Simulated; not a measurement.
# CHBGa+ (quintet): trial inputs and their diagnosis

2 inputs are run for CHBGa+ (quintet) as typed; the log has to tell whether the result can be used and what must change.

Program: an electronic-structure code, Gaussian basis. Level of theory: the settings change from run to run. These are calculated values, not measurements.

25 further runs of the same task are left out: 2 for a known fault of the program, 13 that didn't finish, 10 set aside as unsound or not needed.

### 1 What is computed

The geometry is a PBE0/def2-TZVP stationary point (not a proven minimum) of the parent state, kept for this charge and spin. No spin-orbit coupling is included. 

4 atoms, charge 1, spin multiplicity 5.

Atoms are counted from 1 here; the program's logs count them from 0.

Bond lengths: B1–C2 1.411 Å, B1–Ga3 2.288 Å, C2–Ga3 1.922 Å, C2–H4 1.081 Å. Angles: C2–B1–Ga3 56.9°, B1–C2–Ga3 85.2°, B1–C2–H4 145.5°, Ga3–C2–H4 129.3°, B1–Ga3–C2 37.9°.

### 2 Input 1

Contents of in.yaml:

```yaml
crystal:
  periodic: [false, false, false]
  atoms:
    - {symbol: B, position_ang: [0.000000, -0.842273, 1.613915]}
    - {symbol: C, position_ang: [0.000000, 0.542660, 1.341522]}
    - {symbol: Ga, position_ang: [0.000000, 0.014935, -0.506930]}
    - {symbol: H, position_ang: [0.000000, 1.534624, 1.769961]}
basis:
  gaussian: {orbitals: cc-pVDZ}
total_charge: 1
magnetization: {spin_polarized: false, initial_magnetization: 4}
correlation: {method: sc_nevpt2, electrons: outside_noble_gas, active_space: {window: {electrons: 6, orbitals: 6}, states: [{multiplicity: 5, weights: [-1, 1]}]}}
scf: {lower_state_search: off}
```

Run with:

```bash
dft run in.yaml --threads 1 --pin off --events-out ev --progress --plain --max-ram 2393MiB
```

The log of the run:

```text
Error: set 0 asks for 2 states and needs as many positive weights; it has [-1.0, 1.0]
```

It took 0.04 s on 1 thread of Intel Xeon at 2.50GHz, shared host.

What is wrong: The run was refused. The list of states asked for (weights, spin or count) can't be met. Cure: mend what the message names.

### 3 Input 2

Contents of in.yaml:

```yaml
crystal:
  periodic: [false, false, false]
  atoms:
    - {symbol: B, position_ang: [0.000000, -0.842273, 1.613915]}
    - {symbol: C, position_ang: [0.000000, 0.542660, 1.341522]}
    - {symbol: Ga, position_ang: [0.000000, 0.014935, -0.506930]}
    - {symbol: H, position_ang: [0.000000, 1.534624, 1.769961]}
basis:
  gaussian: {orbitals: cc-pVDZ}
total_charge: 1
magnetization: {spin_polarized: false, initial_magnetization: 4}
correlation: {method: sc_nevpt2, electrons: outside_noble_gas, active_space: {window: {electrons: 2, orbitals: 1}}}
```

Same command.

The log of the run:

```text
Functional definition: HF
  name "HF"
  cite "Fock, Z. Phys. 61, 126 (1930) doi:10.1007/BF01340294"
  parent pbe
  exchange = exact_x
  correlation = 0
633 factors; integrals over basis functions are off by at most 1.3e-3 eV
mean field evaluation 1: about -54035.6213 eV, gradient 2.4e1 eV
mean field evaluation 2: about -54035.7596 eV, gradient 2.4e1 eV
mean field evaluation 4: about -54038.8422 eV, gradient 3.6e0 eV
mean field evaluation 8: about -54038.9912 eV, gradient 3.8e-1 eV
mean field evaluation 16: about -54038.9983 eV, gradient 2.4e-6 eV
mean field -54038.99829811 eV, -1985.8965585071 hartree, gradient 2.4e-6 eV, S^2 6.000000; 2 other end points of the search recorded, 0 dependent functions left out
reference -54038.99829811 eV, -1985.8965585071 hartree; 23, 19 occupied and 37, 41 virtual orbitals, 633 factors
Error: 2 electrons in 1 orbitals form no window around the highest filled level of the reference
```

Wall time 6 s (1 thread of Intel Xeon at 2.50GHz, shared host).

What is wrong: The run stopped with an error. The active window can't be built from these electrons and orbitals. Cure: choose counts that fit the spin, the electrons and the basis.

### 4 Summary

| input | level | ended | cause | time |
| --- | --- | --- | --- | --- |
| 1 | NEVPT2(6,6)/cc-pVDZ | refused | the list of states asked for (weights, spin or count) can't be met | 0.04 s |
| 2 | NEVPT2(2,1)/cc-pVDZ | stopped by an error | the active window can't be built from these electrons and orbitals | 6 s |

1 refused, 1 stopped by an error.
